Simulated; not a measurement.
**C₄H₆Se: a spread of methods and bases**

Aim: run C₄H₆Se under a spread of inputs, and see what each costs and gives.

Computed with an electronic-structure code, Gaussian basis. Level: the settings change from run to run.

### 1 The geometry

The structure was relaxed beforehand with PBE0-D4 in a triple-zeta def2 set.

SMILES `C=CC(C)=[Se]`, 11 atoms, charge 0, spin multiplicity 1.

Atoms are counted from 1 here; the program's logs count them from 0.

Bond lengths: C1–C2 1.337 Å, C1–H6 1.084 Å, C1–H7 1.083 Å, C2–C3 1.449 Å, C2–H8 1.085 Å, C3–C4 1.492 Å, C3–Se5 1.776 Å, C4–H9 1.095 Å, C4–H10 1.087 Å, C4–H11 1.095 Å. Angles: C2–C1–H6 122.3°, C2–C1–H7 120.9°, H6–C1–H7 116.8°, C1–C2–C3 124.5°, C1–C2–H8 120.0°, C3–C2–H8 115.6°, C2–C3–C4 119.0°, C2–C3–Se5 119.4°, C4–C3–Se5 121.6°, C3–C4–H9 110.4°, C3–C4–H10 111.0°, C3–C4–H11 110.4°, H9–C4–H10 109.0°, H9–C4–H11 106.9°, H10–C4–H11 109.0°.

### 2 PBE0-DH/6-31G

This run has a point charge of 0.50 e beside it, high accuracy, the search for lower states set to full.

in.yaml

```yaml
crystal:
  periodic: [false, false, false]
  atoms:
    - {symbol: C, position_ang: [-1.554234, -0.589549, 0.178340]}
    - {symbol: C, position_ang: [-0.589798, -0.097390, 0.962189]}
    - {symbol: C, position_ang: [0.705116, 0.347627, 0.488267]}
    - {symbol: C, position_ang: [1.009785, 0.262675, -0.969589]}
    - {symbol: Se, position_ang: [1.890184, 0.979627, 1.650192]}
    - {symbol: H, position_ang: [-1.432574, -0.693171, -0.893661]}
    - {symbol: H, position_ang: [-2.502687, -0.905499, 0.595881]}
    - {symbol: H, position_ang: [-0.752161, -0.010449, 2.031356]}
    - {symbol: H, position_ang: [0.287498, 0.850549, -1.545766]}
    - {symbol: H, position_ang: [2.011666, 0.628087, -1.180014]}
    - {symbol: H, position_ang: [0.927206, -0.772517, -1.317185]}
basis:
  gaussian: {orbitals: 6-31G, point_charges: [{charge: 0.50, position_ang: [6.635, 0.480, -0.436]}]}
hamiltonian: {xc: {name: PBE0-DH}}
accuracy: high
scf: {lower_state_search: full}
```

Command:

```sh
$ dft run in.yaml --threads 4 --pin off --events-out ev --progress --plain --max-ram 10444MiB
```

The program printed:

```text
Functional definition: PBE0-DH
  name "PBE0-DH"
  cite "Brémond & Adamo, J. Chem. Phys. 135, 024106 (2011) doi:10.1063/1.3604569"
  cite "Perdew, Burke & Ernzerhof, Phys. Rev. Lett. 77, 3865 (1996) doi:10.1103/PhysRevLett.77.3865"
  parameter a = 1/2
  parameter c = 1/8
  exchange = (1 - a)*pbe_x + a*exact_x
  correlation = (1 - c)*pbe_c + c*(mp2_os + mp2_ss)
1789 factors; integrals over basis functions are off by at most 5.9e-9 eV
mean field evaluation 1: about -69561.8470 eV, gradient 2.9e1 eV
mean field evaluation 2: about -69562.3358 eV, gradient 2.9e1 eV
mean field evaluation 4: about -69564.3812 eV, gradient 5.2e0 eV
mean field evaluation 8: about -69564.4701 eV, gradient 4.3e-1 eV
mean field evaluation 16: about -69564.4708 eV, gradient 2.4e-4 eV
mean field -69564.47078272 eV, -2556.4471487731 hartree, gradient 5.1e-8 eV, S^2 0.000000; 0 other end points of the search recorded, 0 dependent functions left out
13 core orbitals not correlated: weight in the atoms' cores, before any rotation towards them, 1.000 or more for the frozen orbitals, at most 0.000 for the correlated occupied ones
reference -69564.47078404 eV, -2556.4471488217 hartree; 19, 19 occupied and 45, 45 virtual orbitals, 1789 factors
second order -18.89062433 eV of doubles, -0.00000000 eV of singles
Total energy: -69566.83211208 eV, -2556.5339260266 hartree
```

It took 4 s on 4 threads of Arm Neoverse V2, shared host.

### 3 HSE06/def2-SVPD

Options: density fitting with def2-universal-jkfit.

in.yaml: that of step 2 with these lines changed.

```diff
@@ -15,5 +15,3 @@
 basis:
-  gaussian: {orbitals: 6-31G, point_charges: [{charge: 0.50, position_ang: [6.635, 0.480, -0.436]}]}
-hamiltonian: {xc: {name: PBE0-DH}}
-accuracy: high
-scf: {lower_state_search: full}
+  gaussian: {orbitals: def2-SVPD, fitting: {mean_field: def2-universal-jkfit}}
+hamiltonian: {xc: {name: HSE06}}
```

The command is unchanged.

The program printed:

```text
Functional definition: HSE06
  name "HSE06"
  cite "Heyd, Scuseria & Ernzerhof, J. Chem. Phys. 118, 8207 (2003) doi:10.1063/1.1564060"
  cite "Krukau, Vydrov, Izmaylov & Scuseria, J. Chem. Phys. 125, 224106 (2006) doi:10.1063/1.2404663"
  cite "Heyd & Scuseria, J. Chem. Phys. 120, 7274 (2004) doi:10.1063/1.1668634"
  cite "Ernzerhof & Perdew, J. Chem. Phys. 109, 3313 (1998) doi:10.1063/1.476928"
  cite "Perdew, Burke & Ernzerhof, Phys. Rev. Lett. 77, 3865 (1996) doi:10.1103/PhysRevLett.77.3865"
  parent pbe
  parameter a = 0.25
  parameter omega = 0.11/bohr
  # The whole range is PBE's own exchange, as in plane waves. The composition of these papers is wPBEh.
  exchange = pbe_x - a*pbe_x_sr(omega) + a*exact_x_sr(omega)
  correlation = pbe_c
674 factors; integrals over basis functions are off by at most 2.3e-1 eV
674 factors; integrals over basis functions are off by at most 4.4e-7 eV
mean field evaluation 1: about -69560.8003 eV, gradient 6.0e1 eV
mean field evaluation 2: about -69541.1993 eV, gradient 9.8e1 eV
mean field evaluation 4: about -69570.1500 eV, gradient 1.2e1 eV
mean field evaluation 8: about -69570.5147 eV, gradient 2.3e-1 eV
mean field evaluation 16: about -69570.5148 eV, gradient 3.6e-5 eV
mean field -69570.51482449 eV, -2556.6692632114 hartree, gradient 3.6e-5 eV, S^2 0.000000; 0 other end points of the search recorded, 0 dependent functions left out
reference -69570.51488326 eV, -2556.6692653712 hartree; 32, 32 occupied and 137, 137 virtual orbitals, 674 factors
Total energy: -69570.51488326 eV, -2556.6692653712 hartree
```

It took 2.1 s on 4 threads of Arm Neoverse V2, shared host.

### 4 revPBE/def2-TZVP

This run has D3(BJ) with three-body dispersion.

in.yaml: that of step 3 with these lines changed.

```diff
@@ -15,3 +15,3 @@
 basis:
-  gaussian: {orbitals: def2-SVPD, fitting: {mean_field: def2-universal-jkfit}}
-hamiltonian: {xc: {name: HSE06}}
+  gaussian: {orbitals: def2-TZVP}
+hamiltonian: {xc: {name: revPBE}, dispersion: d3bjatm}
```

Launched as before.

The program printed:

```text
Functional definition: revPBE
  name "revPBE"
  cite "Zhang & Yang, Phys. Rev. Lett. 80, 890 (1998) doi:10.1103/PhysRevLett.80.890"
  cite "Perdew, Burke & Ernzerhof, Phys. Rev. Lett. 77, 3865 (1996) doi:10.1103/PhysRevLett.77.3865"
  parameter kappa = 1.245
  parameter beta = 0.06672455060314922
  exchange = pbe_x(kappa = kappa, mu = beta*pi^2/3)
  correlation = pbe_c(beta = beta)
1371 factors; their error is unknown
mean field evaluation 1: about -69565.9629 eV, gradient 9.4e1 eV
mean field evaluation 2: about -69405.6665 eV, gradient 2.2e2 eV
mean field evaluation 4: about -69586.4466 eV, gradient 3.3e1 eV
mean field evaluation 8: about -69589.4582 eV, gradient 5.6e-1 eV
mean field evaluation 16: about -69589.3882 eV, gradient 2.2e-3 eV
mean field -69589.38818731 eV, -2557.3628465022 hartree, gradient 3.5e-5 eV, S^2 0.000000; 1 other end points of the search recorded, 0 dependent functions left out
reference -69589.38823632 eV, -2557.3628483031 hartree; 32, 32 occupied and 176, 176 virtual orbitals, 1371 factors
Total energy: -69590.07170446 eV, -2557.3879652941 hartree
```

Run time: 1.9 s. Hardware: 4 threads of Arm Neoverse V2, shared host.

### 5 B97M-V/def2-TZVPD

Set apart from the defaults: atoms shaken by 0.03 Å.

in.yaml

```yaml
crystal:
  periodic: [false, false, false]
  atoms:
    - {symbol: C, position_ang: [-1.592445, -0.583380, 0.161434]}
    - {symbol: C, position_ang: [-0.585317, -0.047774, 0.919682]}
    - {symbol: C, position_ang: [0.692254, 0.321088, 0.470279]}
    - {symbol: C, position_ang: [0.968130, 0.335726, -0.984176]}
    - {symbol: Se, position_ang: [1.944443, 0.962189, 1.694715]}
    - {symbol: H, position_ang: [-1.429367, -0.696527, -0.864854]}
    - {symbol: H, position_ang: [-2.553205, -0.864249, 0.577966]}
    - {symbol: H, position_ang: [-0.741913, -0.011512, 2.027778]}
    - {symbol: H, position_ang: [0.302305, 0.891813, -1.528639]}
    - {symbol: H, position_ang: [2.060287, 0.642308, -1.108809]}
    - {symbol: H, position_ang: [0.910036, -0.817766, -1.310765]}
basis:
  gaussian: {orbitals: def2-TZVPD}
hamiltonian: {xc: {name: B97M-V}}
output: {forces: true}
```

Launched as before.

The program printed:

```text
Functional definition: B97M-V
  name "B97M-V"
  cite "Mardirossian & Head-Gordon, J. Chem. Phys. 142, 074111 (2015) doi:10.1063/1.4907719"
  cite "Becke, J. Chem. Phys. 107, 8554 (1997) doi:10.1063/1.475007"
  cite "Vydrov & Van Voorhis, J. Chem. Phys. 133, 244103 (2010) doi:10.1063/1.3521275"
  # Of w^i u^j: cxij and so on, Table III.
  parameter cx00 = 1.000
  parameter cx01 = 1.308
  parameter cx02 = 1.901
  parameter cx10 = 0.416
  parameter cx11 = 3.070
  parameter css00 = 1.000
  parameter css02 = -1.855
  parameter css10 = -5.668
  parameter css32 = -20.497
  parameter css42 = -20.364
  parameter cos00 = 1.000
  parameter cos01 = 1.573
  parameter cos03 = -6.298
  parameter cos10 = 2.535
  parameter cos32 = -6.427
  parameter b = 6.0
  parameter c = 0.01
  gx(w, u) = cx00 + cx01*u + cx02*u^2 + (cx10 + cx11*u)*w
  gss(w, u) = css00 + css02*u^2 + css10*w + (css32*w^3 + css42*w^4)*u^2
  gos(w, u) = cos00 + cos01*u + cos03*u^3 + cos10*w + cos32*w^3*u^2
  exchange = spin_sum(e_x_unif_s*gx(b97_w, b97_u_x))
  correlation = spin_sum(e_c_pw_mod_same_spin*gss(b97_w, b97_u_same))
      + integral(e_c_pw_mod_opposite_spin*gos(b97_w_opposite, b97_u_opposite)) + vv10(b, c)
1425 factors; their error is unknown
mean field evaluation 1: about -69563.5550 eV, gradient 8.3e1 eV
mean field evaluation 2: about -69426.0865 eV, gradient 2.0e2 eV
mean field evaluation 4: about -69581.8559 eV, gradient 2.7e1 eV
mean field evaluation 8: about -69583.7435 eV, gradient 3.6e-1 eV
mean field evaluation 16: about -69583.6847 eV, gradient 2.0e-3 eV
mean field -69583.68466652 eV, -2557.1532459791 hartree, gradient 3.0e-5 eV, S^2 0.000000; 0 other end points of the search recorded, 0 dependent functions left out
the calculation of the forces begins
reference -69583.68475864 eV, -2557.1532493644 hartree; 32, 32 occupied and 227, 227 virtual orbitals, 1425 factors
Total energy: -69583.68475864 eV, -2557.1532493644 hartree
Atom 0 at    -1.592445    -0.583380     0.161434 Å, force     1.047294     0.953834     1.703605 eV/Å
Atom 1 at    -0.585317    -0.047774     0.919682 Å, force    -2.123710    -1.365901     1.625395 eV/Å
Atom 2 at     0.692254     0.321088     0.470279 Å, force     1.429923     1.579502     0.839231 eV/Å
Atom 3 at     0.968130     0.335726    -0.984176 Å, force     3.803339    -3.841768     1.088271 eV/Å
Atom 4 at     1.944443     0.962189     1.694715 Å, force    -1.265871    -0.807083    -1.261376 eV/Å
Atom 5 at    -1.429367    -0.696527    -0.864854 Å, force    -0.093779    -0.254323    -1.364397 eV/Å
Atom 6 at    -2.553205    -0.864249     0.577966 Å, force     0.327789     0.055308    -0.056935 eV/Å
Atom 7 at    -0.741913    -0.011512     2.027778 Å, force     0.134364     0.171494    -1.200686 eV/Å
Atom 8 at     0.302305     0.891813    -1.528639 Å, force    -1.525849     1.296214    -1.391078 eV/Å
Atom 9 at     2.060287     0.642308    -1.108809 Å, force    -1.776258    -0.289999    -0.270290 eV/Å
Atom 10 at     0.910036    -0.817766    -1.310765 Å, force     0.042758     2.502722     0.288259 eV/Å
Dipole moment:    -0.493466    -0.223638    -0.419216 e Å
```

Wall time 15 s (4 threads of Arm Neoverse V2, shared host).

Largest force 5.514 eV/Å, dipole 3.29 D.

### 6 wB97M-V/def2-TZVP

Set apart from the defaults: relativity set to none.

in.yaml

```yaml
crystal:
  periodic: [false, false, false]
  atoms:
    - {symbol: C, position_ang: [-1.554234, -0.589549, 0.178340]}
    - {symbol: C, position_ang: [-0.589798, -0.097390, 0.962189]}
    - {symbol: C, position_ang: [0.705116, 0.347627, 0.488267]}
    - {symbol: C, position_ang: [1.009785, 0.262675, -0.969589]}
    - {symbol: Se, position_ang: [1.890184, 0.979627, 1.650192]}
    - {symbol: H, position_ang: [-1.432574, -0.693171, -0.893661]}
    - {symbol: H, position_ang: [-2.502687, -0.905499, 0.595881]}
    - {symbol: H, position_ang: [-0.752161, -0.010449, 2.031356]}
    - {symbol: H, position_ang: [0.287498, 0.850549, -1.545766]}
    - {symbol: H, position_ang: [2.011666, 0.628087, -1.180014]}
    - {symbol: H, position_ang: [0.927206, -0.772517, -1.317185]}
basis:
  gaussian: {orbitals: def2-TZVP}
hamiltonian: {xc: {name: wB97M-V}, pseudopotentials: {relativity: none}}
```

Launched as before.

The program printed:

```text
Functional definition: wB97M-V
  name "wB97M-V"
  cite "Mardirossian & Head-Gordon, J. Chem. Phys. 144, 214110 (2016) doi:10.1063/1.4952647"
  cite "Becke, J. Chem. Phys. 107, 8554 (1997) doi:10.1063/1.475007"
  cite "Vydrov & Van Voorhis, J. Chem. Phys. 133, 244103 (2010) doi:10.1063/1.3521275"
  # Of w^i u^j: cxij and so on, Table III.
  parameter omega = 0.3/bohr
  parameter cx = 0.15
  parameter cx01 = 1.007
  parameter cx10 = 0.259
  parameter css00 = 0.443
  parameter css04 = -1.437
  parameter css10 = -4.535
  parameter css20 = -3.390
  parameter css43 = 4.278
  parameter cos00 = 1.000
  parameter cos10 = 1.358
  parameter cos20 = 2.924
  parameter cos21 = -8.812
  parameter cos60 = -1.390
  parameter cos61 = 9.142
  parameter b = 6.0
  parameter c = 0.01
  gx(w, u) = 1 - cx + cx01*u + cx10*w
  gss(w, u) = css00 + css04*u^4 + css10*w + css20*w^2 + css43*w^4*u^3
  gos(w, u) = cos00 + cos10*w + (cos20 + cos21*u)*w^2 + (cos60 + cos61*u)*w^6
  exchange = spin_sum(e_x_unif_sr(omega)*gx(b97_w, b97_u_x)) + cx*exact_x_sr(omega) + exact_x_lr(omega)
  correlation = spin_sum(e_c_pw_mod_same_spin*gss(b97_w, b97_u_same))
      + integral(e_c_pw_mod_opposite_spin*gos(b97_w_opposite, b97_u_opposite)) + vv10(b, c)
1379 factors; their error is unknown
341 factors; integrals over basis functions are off by at most 9.7e-6 eV
mean field evaluation 1: about -69584.9901 eV, gradient 4.6e1 eV
mean field evaluation 2: about -69585.9745 eV, gradient 4.0e1 eV
mean field evaluation 4: about -69589.8263 eV, gradient 2.6e0 eV
mean field evaluation 8: about -69589.8517 eV, gradient 5.8e-2 eV
mean field evaluation 16: about -69590.0654 eV, gradient 2.3e-4 eV
mean field -69590.06536213 eV, -2557.3877322178 hartree, gradient 2.2e-5 eV, S^2 0.000000; 0 other end points of the search recorded, 0 dependent functions left out
reference -69590.06540828 eV, -2557.3877339138 hartree; 32, 32 occupied and 176, 176 virtual orbitals, 1379 factors
Total energy: -69590.06540828 eV, -2557.3877339138 hartree
```

Wall time 7.5 s (4 threads of Arm Neoverse V2, shared host).

### 7 revPBE0/def2-SVP

Set apart from the defaults: D3(BJ) with three-body dispersion, high accuracy.

in.yaml: that of step 6 with these lines changed.

```diff
@@ -15,3 +15,4 @@
 basis:
-  gaussian: {orbitals: def2-TZVP}
-hamiltonian: {xc: {name: wB97M-V}, pseudopotentials: {relativity: none}}
+  gaussian: {orbitals: def2-SVP}
+hamiltonian: {xc: {name: revPBE0}, dispersion: d3bjatm}
+accuracy: high
```

Launched as before.

The program printed:

```text
Functional definition: revPBE0
  name "revPBE0"
  cite "Zhang & Yang, Phys. Rev. Lett. 80, 890 (1998) doi:10.1103/PhysRevLett.80.890"
  cite "Adamo & Barone, J. Chem. Phys. 110, 6158 (1999) doi:10.1063/1.478522"
  cite "Perdew, Burke & Ernzerhof, Phys. Rev. Lett. 77, 3865 (1996) doi:10.1103/PhysRevLett.77.3865"
  parameter a = 0.25
  parameter kappa = 1.245
  parameter beta = 0.06672455060314922
  exchange = (1 - a)*pbe_x(kappa = kappa, mu = beta*pi^2/3) + a*exact_x
  correlation = pbe_c(beta = beta)
2705 factors; integrals over basis functions are off by at most 1.3e-8 eV
mean field evaluation 1: about -69568.8503 eV, gradient 5.4e1 eV
mean field evaluation 2: about -69557.4761 eV, gradient 8.1e1 eV
mean field evaluation 4: about -69576.8144 eV, gradient 7.0e0 eV
mean field evaluation 8: about -69577.1850 eV, gradient 3.0e-1 eV
mean field evaluation 16: about -69577.1852 eV, gradient 2.6e-5 eV
mean field -69577.18523386 eV, -2556.9143962345 hartree, gradient 9.1e-8 eV, S^2 0.000000; 0 other end points of the search recorded, 0 dependent functions left out
reference -69577.18523679 eV, -2556.9143963419 hartree; 32, 32 occupied and 86, 86 virtual orbitals, 2705 factors
Total energy: -69577.77640411 eV, -2556.9361213405 hartree
```

It took 3.5 s on 4 threads of Arm Neoverse V2, shared host.

### 8 revPBE/x2c-TZVPPall

This run has multiplicity 3, restricted open-shell orbitals, atoms shaken by 0.15 Å, D3(BJ) dispersion, the search for lower states set to light.

in.yaml

```yaml
crystal:
  periodic: [false, false, false]
  atoms:
    - {symbol: C, position_ang: [-1.319637, -0.594297, -0.070145]}
    - {symbol: C, position_ang: [-0.530466, -0.348763, 0.829568]}
    - {symbol: C, position_ang: [0.789314, 0.583790, 0.311381]}
    - {symbol: C, position_ang: [0.916643, 0.038811, -0.822854]}
    - {symbol: Se, position_ang: [2.052068, 0.869326, 1.780058]}
    - {symbol: H, position_ang: [-1.150170, -0.573583, -0.838148]}
    - {symbol: H, position_ang: [-2.627636, -0.924155, 0.615425]}
    - {symbol: H, position_ang: [-0.898140, -0.234312, 2.115376]}
    - {symbol: H, position_ang: [0.617658, 0.917600, -1.459328]}
    - {symbol: H, position_ang: [2.023989, 0.521604, -1.003902]}
    - {symbol: H, position_ang: [0.902594, -0.525610, -1.352184]}
basis:
  gaussian: {orbitals: x2c-TZVPPall}
magnetization: {spin_polarized: false, initial_magnetization: 2}
hamiltonian: {xc: {name: revPBE}, dispersion: d3bj}
scf: {lower_state_search: light}
output: {forces: true}
```

Launched as before.

The program printed:

```text
Functional definition: revPBE
  name "revPBE"
  cite "Zhang & Yang, Phys. Rev. Lett. 80, 890 (1998) doi:10.1103/PhysRevLett.80.890"
  cite "Perdew, Burke & Ernzerhof, Phys. Rev. Lett. 77, 3865 (1996) doi:10.1103/PhysRevLett.77.3865"
  parameter kappa = 1.245
  parameter beta = 0.06672455060314922
  exchange = pbe_x(kappa = kappa, mu = beta*pi^2/3)
  correlation = pbe_c(beta = beta)
1453 factors; their error is unknown
mean field evaluation 1: about -70302.5015 eV, gradient 1.3e2 eV
mean field evaluation 2: about -69721.3116 eV, gradient 3.9e2 eV
mean field evaluation 4: about -70334.2856 eV, gradient 5.3e1 eV
mean field evaluation 8: about -70348.3039 eV, gradient 1.3e0 eV
mean field evaluation 16: about -70348.2812 eV, gradient 2.4e-2 eV
mean field evaluation 32: about -70348.2812 eV, gradient 8.8e-5 eV
mean field evaluation 64: about -70303.0265 eV, gradient 9.5e1 eV
mean field -70348.28120211 eV, -2585.2516503998 hartree, gradient 2.4e-5 eV, S^2 2.000000; 4 other end points of the search recorded, 0 dependent functions left out
the calculation of the forces begins
reference -70348.28125459 eV, -2585.2516523284 hartree; 33, 31 occupied and 223, 225 virtual orbitals, 1453 factors
Total energy: -70349.00731368 eV, -2585.2783345080 hartree
Relativity: scalar
Atom 0 at    -1.319637    -0.594297    -0.070145 Å, force   -14.143810    -3.895151    22.843328 eV/Å
Atom 1 at    -0.530466    -0.348763     0.829568 Å, force     5.075760     5.226862    10.828270 eV/Å
Atom 2 at     0.789314     0.583790     0.311381 Å, force    -3.941767    -0.369225    12.764751 eV/Å
Atom 3 at     0.916643     0.038811    -0.822854 Å, force     8.044221    23.017673     6.635445 eV/Å
Atom 4 at     2.052068     0.869326     1.780058 Å, force    -0.705491    -0.153231    -0.802350 eV/Å
Atom 5 at    -1.150170    -0.573583    -0.838148 Å, force     4.268829     0.461971   -26.135183 eV/Å
Atom 6 at    -2.627636    -0.924155     0.615425 Å, force     3.333556     0.597601    -2.834927 eV/Å
Atom 7 at    -0.898140    -0.234312     2.115376 Å, force     1.271073    -0.574990    -3.788064 eV/Å
Atom 8 at     0.617658     0.917600    -1.459328 Å, force    -0.837273     0.012821    -0.861316 eV/Å
Atom 9 at     2.023989     0.521604    -1.003902 Å, force    -0.947202    -1.461919    -0.727155 eV/Å
Atom 10 at     0.902594    -0.525610    -1.352184 Å, force    -1.417895   -22.862411   -17.922800 eV/Å
Dipole moment:    -0.043854    -0.067228    -0.305763 e Å
```

It took 13 s on 4 threads of Arm Neoverse V2, shared host; peak memory 0.62 GiB.

Largest force 29.085 eV/Å, dipole 1.52 D.

(Continued in part 2 of 2.)
